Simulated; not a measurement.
**HgBr (I4/mmm): how far a G0W0 gap depends on its settings**

Aim: test how the G0W0 gap of the known phase of HgBr (I4/mmm) with 4 atoms a cell moves with the number of bands, the screening cutoff and the other choices.

Program: an electronic-structure code. G0W0, plane waves. Spin-unpolarised throughout; all numbers are computed.

### 1 The structure to begin with

The cell was relaxed beforehand with r2SCAN+rVV10.

It is tetragonal, I4/mmm (No. 139); conventional cell a = 4.606 Å, c = 11.261 Å, 29.86 Å³ an atom. Around Hg lie 1 Hg at 2.58 Å and 1 Br at 2.58 Å; around Br lie 1 Hg at 2.58 Å.

Coordinates:

```cif
data_structure
_symmetry_space_group_name_H-M 'I4/mmm'
_symmetry_Int_Tables_number 139
_cell_length_a 4.6057
_cell_length_b 4.6057
_cell_length_c 11.2609
_cell_angle_alpha 90.000
_cell_angle_beta 90.000
_cell_angle_gamma 90.000
_cell_volume 238.88
loop_
_atom_site_label
_atom_site_type_symbol
_atom_site_symmetry_multiplicity
_atom_site_Wyckoff_symbol
_atom_site_fract_x
_atom_site_fract_y
_atom_site_fract_z
_atom_site_occupancy
Hg1 Hg 4 e 0.00000 0.00000 0.11446 1
Br1 Br 4 e 0.00000 0.00000 0.34400 1
```

### 2 194 empty bands, 80 eV

The input, input.yaml:

```yaml
crystal:
  lattice:
    - [-2.3028695393, 2.3028695393, 5.6304532246]
    - [2.3028695393, -2.3028695393, 5.6304532246]
    - [2.3028695393, 2.3028695393, -5.6304532246]
  atoms:
    - { symbol: Hg, position: [0.1144594077, 0.1144594077, 0.0] }
    - { symbol: Hg, position: [0.8855405923, 0.8855405923, 0.0] }
    - { symbol: Br, position: [0.3440044754, 0.3440044754, 0.0] }
    - { symbol: Br, position: [0.6559955246, 0.6559955246, 0.0] }
kpoints:
  mp_grid: { grid: [4, 4, 4] }
hamiltonian:
  xc: r2scan
scf:
  occupations: { method: fixed }
gw:
  n_empty_bands: 194
  ecut_chi: 80
  qp_bands: [v2, c2]
  qp_kpoints: band_edges
  screening: { model: contour_deformation }
```

The run is started by

```console
dft run input.yaml --threads 2 --pin off --max-ram 3686MiB --backend cpu --events-out ev --progress --plain --runs-dir out
```

Standard output:

```text
Warning: RAYON_NUM_THREADS=2 ignored (pool sized by the plan → 2); use --threads N
Engine: dft, aarch64-unknown-linux-gnu
Pseudopotentials: kind: paw
Pseudopotential: Hg, paw, valence charge 20, recommended cutoff 500 eV (meta_gga), Hg.paw
Pseudopotential: Br, paw, valence charge 7, recommended cutoff 500 eV (meta_gga), Br.paw
Functional definition: r2SCAN
  parameter k0 = 0.174
  parameter k1 = 0.065
  parameter a1 = 4.9479
  exchange = r2scan_x(k0 = k0, k1 = k1, a1 = a1)
  correlation = r2scan_c
Crystal: 4 atoms, lattice volume = 119.438 Å³
Basis set: ecut = 500 eV, 3049 PW (Γ), exchange–correlation on 192×192×192 points (64 copies of the dense FFT grid, shifted against one another)
Bands: 33, of which v1, the nominal top of the filled ones, is band 27 counted from 1 (26 counted from 0)
Symmetry: 16 space group operations
Space group: I4/mmm (ITA 139), of the structure as read, at distance tolerance 4.9e-5 Å
k-points: 13 of 64
Non-local potential: Hg, projectors of the file, l = 0: 3, l = 1: 2, l = 2: 2, l = 3: 1
Non-local potential: Br, projectors of the file, l = 0: 2, l = 1: 2, l = 2: 2
PAW form: soft (Blöchl's): semilocal exchange-correlation on the pseudo side does not see the compensation charge
PAW frozen core: Hg, regenerated for the run's functional (the file was generated under x = pbe(κ = 0.804, μ = 0.2195149727645171), c = pbe(β = 0.06672455060314922))
PAW frozen core: Br, regenerated for the run's functional (the file was generated under x = pbe(κ = 0.804, μ = 0.2195149727645171), c = pbe(β = 0.06672455060314922))
PAW one-centre angular grid: Hg, 590 points (default); XC on 160 Gauss nodes
PAW one-centre angular grid: Br, 302 points (default); XC on 160 Gauss nodes
Initial density: superposition of atomic densities (neutral atoms: chi_scale 0, normalization atom), corrected by the library's trained network
Initial wavefunctions: pseudopotential atomic-orbital guess
Functional: x = r2scan, c = r2scan; τ floored in thin density (d = 2e-4 eV/Å³)
SCF iter   1: F=—  HF=-33243.402319 eV  |F-HF|=—  |Δ(HF+E_count)|=         —  Δρ=6.37e-3  dr2=3.68e-2  dr2_τ=3.79e-2  ethr=1.77e-3  ⟨swp⟩=4.9  Hψ=1514  notcnv=0  defer=45
preconditioner: auto → Resta (q_TF=auto, 2.390 Å⁻¹)  ε∞=4.4  [insulator: Δε(μ)=2.283 eV  Ē_g=11.426 eV  n_scr=32 (ndim 8)  ℏωp=20.9 eV  f_vac=0.078  ε∞_Penn≈4.4]
SCF iter   2: F=—  HF=-33243.408008 eV  |F-HF|=—  |Δ(HF+E_count)|=   5.69e-3  Δρ=3.01e-3  dr2=6.58e-3  dr2_τ=1.35e-3  ethr=6.82e-5  ⟨swp⟩=2.8  Hψ=817  notcnv=0  defer=49
SCF iter   3: F=—  HF=-33243.408460 eV  |F-HF|=—  |Δ(HF+E_count)|=   4.52e-4  Δρ=7.59e-4  dr2=5.42e-4  dr2_τ=3.69e-5  ethr=1.22e-5  ⟨swp⟩=3.1  Hψ=686  notcnv=0  defer=49
SCF iter   4: F=—  HF=-33243.408571 eV  |F-HF|=—  |Δ(HF+E_count)|=   1.11e-4  Δρ=1.31e-4  dr2=1.58e-5  dr2_τ=3.35e-6  ethr=1.00e-6  ⟨swp⟩=2.2  Hψ=634  notcnv=0  defer=49
SCF iter   5: F=—  HF=-33243.408584 eV  |F-HF|=—  |Δ(HF+E_count)|=   1.34e-5  Δρ=3.32e-5  dr2=1.16e-6  dr2_τ=1.07e-7  ethr=2.93e-8  ⟨swp⟩=2.1  Hψ=625  notcnv=0  defer=31
SCF iter   6: F=-33243.408585 eV  HF=-33243.408585 eV  |F-HF|=2.19e-8  |Δ(HF+E_count)|=   1.08e-6  Δρ=4.94e-6  dr2=4.45e-8  dr2_τ=4.25e-9  ethr=1.85e-10  ⟨swp⟩=9.2  Hψ=1886  notcnv=0
SCF 1 converged in 6 iterations: F = -33243.408585 eV  dr2 = 4.45e-8
NSCF: frozen V_eff on 13 k-points
G₀W₀ screening: q 1/13
G₀W₀ screening: q 2/13 (q-point 5)
G₀W₀ screening: q 3/13 (q-point 4)
G₀W₀ screening: q 4/13 (q-point 7)
G₀W₀ screening: q 5/13 (q-point 10)
G₀W₀ screening: q 6/13 (q-point 2)
G₀W₀ screening: q 7/13 (q-point 6)
G₀W₀ screening: q 8/13 (q-point 11)
G₀W₀ screening: q 9/13 (q-point 12)
G₀W₀ screening: q 10/13 (q-point 3)
G₀W₀ screening: q 11/13 (q-point 8)
G₀W₀ screening: q 12/13 (q-point 9)
G₀W₀ screening: q 13/13
G₀W₀ self-energy: k 1/10
G₀W₀ self-energy: k 2/10
G₀W₀ self-energy: k 3/10
G₀W₀ self-energy: k 4/10
G₀W₀ self-energy: k 5/10
G₀W₀ self-energy: k 6/10
G₀W₀ self-energy: k 7/10
G₀W₀ self-energy: k 8/10
G₀W₀ self-energy: k 9/10
G₀W₀ self-energy: k 10/10
G₀W₀ screening: q 1/13
G₀W₀ screening: q 2/13 (q-point 5)
G₀W₀ screening: q 3/13 (q-point 4)
G₀W₀ screening: q 4/13 (q-point 7)
G₀W₀ screening: q 5/13 (q-point 10)
G₀W₀ screening: q 6/13 (q-point 2)
G₀W₀ screening: q 7/13 (q-point 6)
G₀W₀ screening: q 8/13 (q-point 11)
G₀W₀ screening: q 9/13 (q-point 12)
G₀W₀ screening: q 10/13 (q-point 3)
G₀W₀ screening: q 11/13 (q-point 8)
G₀W₀ screening: q 12/13 (q-point 9)
G₀W₀ screening: q 13/13
G₀W₀ self-energy: k 11/13
G₀W₀ self-energy: k 12/13
G₀W₀ self-energy: k 13/13
NSCF: frozen V_eff on 1 k-points
NSCF: frozen V_eff on 1 k-points
SCF converged after 6 iterations
Free energy (F): -33243.408585 eV
Harris-Foulkes:  -33243.408585 eV  (|F-HF|=2.19e-8)
Internal energy: -33243.408585 eV  (E = F + TS)
E sigma→0 (E₀):  -33243.408585 eV
Fermi energy:    5.836312 eV
--- Per-component energies (eV) ---
  E_band       = -1110.576140
  E_kinetic    = 1474.967272
  E_local      = -7538.744158  (includes V_loc(G=0)·N_el)
  E_nonlocal   = 289.804715
  E_hartree    = 3181.217257
  E_xc         = -916.166649
  E_vxc        = -806.060912  (∫ρ·V_xc dr)
  E_paw        = -24484.677977  (= ΣΔE_a)
  E_vpaw       = -944.382164  (= ΣTr[D̂ρ^β])
  E_aug_tail   = 0.000777  (compensation charges beyond the density's cutoff)
  E_vtau       = 51.400248  (kinetic-family band-sum trace: ∫τ·v_τ [+ j·A + Jᵃ·Aᵃ] dr)
  E_ewald      = -5249.195578
  E_core_change = -0.614243  (= ΣΔE_core)
  E_smearing   = -0.000000  (= −TS)
  E_closure    = 0.000000  (closes the sum)
  Σ components = -33243.408585   (vs F -33243.408585, Δ=0.00e0)
--- Band table (eV; the first three rows and the last of 13) ---
  k-point 0: bands = ["-109.8993", "-109.8910", "-57.9221", "-57.7612", "-57.7040", "-57.7040", "-57.6896", "-57.6896", "-8.9057", "-8.3043", "-1.4366", "-0.2972", "-0.2972", "0.2719", "0.3132", "0.4385", "0.5464", "0.5864", "0.5864", "0.9505", "2.7713", "2.9726", "2.9862", "4.0012", "4.0012", "4.4997", "4.4997", "9.1321", "12.2179", "12.2179", "13.2207", "13.2563", "14.3058"]
  k-point 1: bands = ["-109.8993", "-109.8910", "-57.9220", "-57.7612", "-57.7041", "-57.7040", "-57.6896", "-57.6896", "-8.7556", "-8.3657", "-1.4159", "-0.4098", "-0.3111", "0.2278", "0.3292", "0.4028", "0.4279", "0.5905", "0.7544", "0.8466", "2.0483", "2.6286", "3.2791", "3.6796", "4.2961", "5.1632", "5.2080", "9.4749", "10.7607", "11.1706", "12.8718", "13.2751", "13.8267"]
  k-point 2: bands = ["-109.8993", "-109.8910", "-57.9220", "-57.7613", "-57.7041", "-57.7041", "-57.6896", "-57.6896", "-8.6162", "-8.4425", "-1.4043", "-0.4787", "-0.3219", "0.3967", "0.4042", "0.4442", "0.4587", "0.5823", "0.8206", "0.8454", "2.5012", "2.6599", "3.3280", "3.3556", "4.0197", "4.2469", "4.4256", "9.0780", "10.9477", "12.1294", "13.0009", "14.1846", "14.5218"]
  k-point 12: bands = ["-109.8993", "-109.8910", "-57.9220", "-57.7613", "-57.7041", "-57.7041", "-57.6895", "-57.6895", "-8.7232", "-8.4874", "-1.4088", "-0.4083", "-0.4083", "0.2233", "0.3572", "0.4009", "0.4884", "0.5007", "0.8346", "0.8346", "1.8137", "3.4123", "3.5320", "3.5320", "4.7536", "4.7536", "5.1695", "8.4965", "11.6082", "12.7102", "13.6349", "13.6349", "15.1514"]
--- G₀W₀: contour deformation, 7 samples at zero and on the imaginary axis and 2 off it, 64 q-points, 194 empty bands' worth ---
  eigenvalues of the whole cell's RPA ε∞ on this k-mesh (on a slab, of 1 + 4πα/V) = 4.1133, 4.1133, 7.5716; static W/v taken at q = 0 is 0.203697
  bands read: the sum over 221 bands ends inside a degenerate multiplet in 1 slot, whose members it reads at an even weight; the widest, k=0: bands 221 to 222 (counted from 1) at 1/2 each
  gw.qp_kpoints: band_edges: 13 of 13 stored k-points solved, in 2 passes; an edge of the gap read off the rows below is read off those points alone
    ik  band        ε_KS         Σx   Σc(E_QP)       V_xc       Z   E_QP_lin       E_QP  E_QP is
     0    26      4.4997   -19.5255     2.9522   -16.1077  0.7431     4.0286     4.0342  root
     0    27      4.4997   -19.5255     2.9522   -16.1077  0.7431     4.0286     4.0342  root
     0    28      9.1321   -13.5950    -3.2149   -17.6228  0.7865     9.9551     9.9449  root
     0    29     12.2179    -7.0111    -3.9019   -11.3161  0.7878    12.6247    12.6211  root
     1    26      5.1632   -21.7338     2.7338   -18.6142  0.7610     4.7746     4.7775  root
     1    27      5.2080   -19.5629     2.1152   -17.0132  0.7725     4.7702     4.7736  root
     1    28      9.4749   -13.4028    -3.4615   -17.7179  0.7849    10.3412    10.3285  root
     1    29     10.7607    -7.2282    -3.4737   -11.0199  0.8065    11.0801    11.0787  root
     2    26      4.2469   -17.1045     1.6977   -14.9780  0.7709     3.8144     3.8181  root
     2    27      4.4256   -19.1124     2.9078   -15.7224  0.7438     3.9376     3.9435  root
     2    28      9.0780   -13.8245    -3.2507   -17.9056  0.7911     9.9184     9.9085  root
     2    29     10.9477    -7.6333    -3.4633   -11.4670  0.8014    11.3202    11.3181  root
     3    26      4.6888   -20.4859     2.9565   -17.0792  0.7484     4.2339     4.2387  root
     3    27      5.4518   -19.6621     2.1425   -17.1287  0.7714     5.0584     5.0610  root
     3    28      8.9685   -12.6575    -3.2645   -16.6680  0.7945     9.7221     9.7145  root
     3    29     10.4119    -6.7890    -3.4535   -10.5286  0.8110    10.6992    10.6980  root
     4    26      4.9354   -20.8945     2.7430   -17.7411  0.7572     4.5215     4.5250  root
     4    27      5.2116   -18.5656     1.9101   -16.2299  0.7752     4.7829     4.7860  root
     4    28      8.9598   -12.5992    -3.3533   -16.7154  0.7966     9.7305     9.7227  root
     4    29     10.3956    -7.2620    -3.4023   -10.9847  0.8081    10.7174    10.7160  root
     5    26      4.7059   -21.0661     2.9609   -17.6561  0.7512     4.2523     4.2569  root
     5    27      5.8363   -19.4206     1.7895   -17.2528  0.7829     5.4560     5.4581  root
     5    28      9.1381   -12.4360    -3.4639   -16.6700  0.7954     9.9164     9.9082  root
     5    29      9.7013    -6.6787    -3.2848   -10.2142  0.8152     9.9527     9.9520  root
     6    26      4.8431   -20.9089     2.6737   -17.8512  0.7581     4.4561     4.4591  root
     6    27      5.4232   -19.2669     1.9165   -16.9479  0.7779     5.0181     5.0207  root
     6    28      8.6810   -12.4900    -3.2812   -16.5041  0.7990     9.4204     9.4139  root
     6    29     10.6910    -6.9086    -3.4977   -10.7206  0.8077    11.0067    11.0052  root
     7    26      4.2614   -18.9841     2.9402   -15.5476  0.7414     3.7585     3.7652  root
     7    27      4.9530   -18.1146     1.7451   -16.0277  0.7767     4.6095     4.6113  root
     7    28      8.2840   -12.4255    -3.2017   -16.3454  0.8027     9.0080     9.0022  root
     7    29     11.4316    -7.8003    -3.5445   -11.7147  0.7971    11.8040    11.8015  root
     8    26      4.6462   -19.6844     2.9100   -16.3243  0.7459     4.1911     4.1960  root
     8    27      4.7750   -17.9237     1.6965   -15.8834  0.7765     4.4292     4.4312  root
     8    28      8.1454   -12.6840    -3.0116   -16.3718  0.8017     8.8264     8.8216  root
     8    29     12.7837    -7.4071    -4.0179   -11.8450  0.7794    13.2075    13.2038  root
     9    26      5.0274   -20.5556     2.4374   -17.7478  0.7651     4.6546     4.6571  root
     9    27      5.3713   -18.7546     1.8258   -16.5565  0.7768     4.9968     4.9989  root
     9    28      8.6916   -12.6635    -3.2381   -16.6131  0.7997     9.4093     9.4031  root
     9    29     11.1870    -7.2549    -3.5534   -11.1412  0.8021    11.5215    11.5199  root
    10    26      5.2465   -22.1105     2.6589   -19.0835  0.7648     4.8760     4.8785  root
    10    27      5.7794   -19.0594     1.7490   -16.9264  0.7827     5.3932     5.3954  root
    10    28      9.5988    -6.7494    -3.2516   -10.2306  0.8168     9.8289     9.8283  root
    10    29      9.7427   -13.1947    -3.6601   -17.7293  0.7838    10.6318    10.6171  root
    11    26      4.9685   -21.8619     2.7619   -18.6898  0.7605     4.5549     4.5582  root
    11    27      5.5487   -19.1428     1.8481   -16.9160  0.7785     5.1678     5.1700  root
    11    28      9.2081   -13.6622    -3.3654   -17.8493  0.7917    10.0398    10.0298  root
    11    29     10.3370    -6.5220    -3.4760   -10.2704  0.8126    10.6104    10.6093  root
    12    26      4.7536   -19.7723     2.8770   -16.4550  0.7479     4.3089     4.3134  root
    12    27      5.1695   -17.7001     1.4549   -15.9438  0.7792     4.8668     4.8681  root
    12    28      8.4965   -14.2830    -2.9386   -17.9463  0.7997     9.2271     9.2212  root
    12    29     11.6082    -7.1141    -3.7727   -11.2282  0.7824    11.9531    11.9496  root
```

Wall time 2.2 min (2 threads of Arm Neoverse V2, shared host); peak memory 0.93 GiB.

On its 4×4×4 mesh the gap goes from 2.31 eV (r2SCAN) to 3.36 eV, a shift of +1.05 eV, with 194 empty bands and a screening cutoff of 80 eV. The renormalisation factors Z of the two edge bands lie between 0.74 and 0.82.

[end of part 1 of 2]
